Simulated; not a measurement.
## Molecular dynamics of Na5WNO4

input.yaml

```yaml
accuracy: low
crystal:
  lattice:
    - [4.996835, -2.923616, 0.0]
    - [4.996835, 2.923616, 0.0]
    - [0.0, 0.0, 10.771975]
  atoms:
    - { symbol: Na, position: [0.163893, 0.465478, 0.759155] }
    - { symbol: Na, position: [0.20691, 0.176082, 0.009146] }
    - { symbol: Na, position: [0.79309, 0.823918, 0.509146] }
    - { symbol: Na, position: [0.465478, 0.163893, 0.259155] }
    - { symbol: Na, position: [0.571423, 0.428577, 0.025714] }
    - { symbol: Na, position: [0.428577, 0.571423, 0.525714] }
    - { symbol: Na, position: [0.534522, 0.836107, 0.759155] }
    - { symbol: Na, position: [0.176082, 0.20691, 0.509146] }
    - { symbol: Na, position: [0.823918, 0.79309, 0.009146] }
    - { symbol: Na, position: [0.836107, 0.534522, 0.259155] }
    - { symbol: W, position: [0.791803, 0.208197, 0.747808] }
    - { symbol: W, position: [0.208197, 0.791803, 0.247808] }
    - { symbol: "N", position: [0.90244, 0.09756, 0.22322] }
    - { symbol: "N", position: [0.09756, 0.90244, 0.72322] }
    - { symbol: O, position: [0.538156, 0.187822, 0.631397] }
    - { symbol: O, position: [0.461844, 0.812178, 0.131397] }
    - { symbol: O, position: [0.583928, 0.144058, 0.876931] }
    - { symbol: O, position: [0.187822, 0.538156, 0.131397] }
    - { symbol: O, position: [0.812178, 0.461844, 0.631397] }
    - { symbol: O, position: [0.855942, 0.416072, 0.876931] }
    - { symbol: O, position: [0.144058, 0.583928, 0.376931] }
    - { symbol: O, position: [0.416072, 0.855942, 0.376931] }
basis:
  ecutwfc: 250.0
kpoints:
  mp_grid: { grid: [2, 2, 1] }
hamiltonian:
  xc: pbe
  dispersion: d3bj
scf:
  occupations: { method: fermi_dirac, width: 0.05 }
  lower_state_search: "off"
  max_iter: 82
md:
  timestep: 1
  n_steps: 120
  ensemble: npt_langevin
  temperature: 1500.0
  initial_velocities: maxwell_boltzmann
  seed: 750923
  friction: 0.005
  pressure: 1.0
  fix_cell: [shape]
```

Run as:

```bash
$ dft run input.yaml --threads 1 --pin off --max-ram 3072MiB --backend cpu --events-out ev --progress --plain --runs-dir out
```

It starts from an unrelaxed structure (largest force component 0.84 eV/Å).

Output, in part (step lines):

```
md step     0: t =     0.00 fs  T =  1431.8 K  F+E_penalty+E_count = -40938.22047999 eV  E_kin = 4.071690 eV  conserved = -40932.92785588 eV  P_inst = -3.7651 GPa  V = 314.7318 Å³  selection 1  (11 SCF iters)
[... lines left out ...]
```

The steps, from the saved trajectory:

| time (fs) | T (K) | potential energy less start (eV) | conserved less start (meV/atom) | P (GPa) | volume (Å³) |
| --- | --- | --- | --- | --- | --- |
| 0.0 | 1432 | 0.000 | 0.00 | -3.8 | 314.7 |
| 4.0 | 1313 | 0.188 | 0.01 | -2.9 | 314.4 |
| 8.0 | 1231 | 0.683 | 0.06 | -1.4 | 313.3 |
| 12.0 | 1122 | 1.261 | 0.07 | -0.1 | 311.9 |
| 16.0 | 958 | 1.773 | 0.06 | 0.4 | 310.8 |
| 20.0 | 762 | 2.249 | 0.11 | 0.8 | 310.0 |
| 24.0 | 781 | 2.484 | 0.10 | 1.3 | 309.5 |
| 28.0 | 851 | 2.450 | 0.06 | 1.7 | 308.9 |
| 32.0 | 906 | 2.306 | 0.04 | 1.7 | 308.7 |
| 36.0 | 939 | 2.285 | 0.01 | 1.3 | 308.9 |
| 40.0 | 841 | 2.465 | 0.03 | 1.0 | 309.1 |
| 44.0 | 823 | 2.740 | 0.05 | 1.1 | 309.3 |
| 48.0 | 673 | 2.978 | 0.07 | 1.0 | 309.5 |
| 52.0 | 670 | 3.087 | 0.07 | 1.3 | 309.5 |
| 56.0 | 730 | 2.977 | 0.04 | 1.2 | 309.5 |
| 60.0 | 764 | 2.830 | 0.02 | 1.3 | 309.9 |
| 64.0 | 897 | 2.719 | -0.01 | 1.5 | 310.6 |
| 68.0 | 1027 | 2.732 | 0.01 | 2.3 | 311.2 |
| 72.0 | 902 | 2.743 | 0.05 | 2.7 | 311.6 |
| 76.0 | 1033 | 2.650 | 0.00 | 3.0 | 312.5 |
| 80.0 | 1002 | 2.565 | -0.01 | 2.9 | 313.6 |
| 84.0 | 1133 | 2.446 | -0.01 | 2.1 | 314.6 |
| 88.0 | 1010 | 2.275 | -0.01 | 0.4 | 316.2 |
| 92.0 | 1033 | 2.217 | -0.03 | -1.1 | 318.0 |
| 96.0 | 987 | 2.349 | -0.01 | -2.0 | 319.2 |
| 100.0 | 932 | 2.488 | 0.00 | -1.9 | 319.7 |
| 104.0 | 937 | 2.442 | -0.01 | -1.3 | 319.6 |
| 108.0 | 964 | 2.287 | -0.04 | -0.5 | 319.0 |
| 112.0 | 1061 | 2.164 | -0.04 | 0.2 | 318.2 |
| 116.0 | 1142 | 2.033 | -0.06 | 0.2 | 317.7 |
| 120.0 | 1187 | 2.087 | -0.07 | 0.0 | 317.5 |

All steps were run. The conserved energy stayed within 0.11 meV per atom of its start (net change -0.07 meV per atom), so the integration is sound. The mean temperature of the second half is 33 % below the set value. A run of 0.12 ps of so small a system gives no equilibrium averages. The plane-wave cutoff is below what these datasets need, so energies and pressures aren't converged. Limits of this set-up: coarse k mesh, low accuracy level. The cell's volume went from 315 to 318 Å³.

Mean squared displacements from the first frame to the last, about the centre of mass, the cell's change included: Na 0.11 Å², W 0.01 Å², N 0.02 Å², O 0.04 Å².

Last frame:

```xyz
22
Lattice="5.0117 -2.9323 0.0000 5.0117 2.9323 0.0000 0.0000 0.0000 10.8040" Properties=species:S:1:pos:R:3
Na 3.094 0.903 8.438
Na 2.243 -0.254 0.032
Na 8.044 0.209 5.662
Na 3.394 -0.880 3.108
Na 4.935 -0.502 0.474
Na 5.147 0.411 5.412
Na 6.600 1.286 8.381
Na 1.749 -0.036 5.681
Na 7.982 -0.040 0.015
Na 6.982 -0.673 2.863
W 5.130 -1.576 7.944
W 5.141 1.698 2.579
N 5.138 -2.412 2.379
N 4.983 2.464 7.664
O 3.814 -0.903 6.734
O 6.533 0.916 1.486
O 3.576 -1.171 9.246
O 3.752 1.032 1.384
O 6.322 -0.925 6.676
O 6.224 -1.289 9.513
O 3.845 1.294 3.867
O 6.547 1.132 4.072
```

Run time: 8.7 min on 1 thread of Arm Neoverse V1 (shared host), peak memory 0.52 GiB.
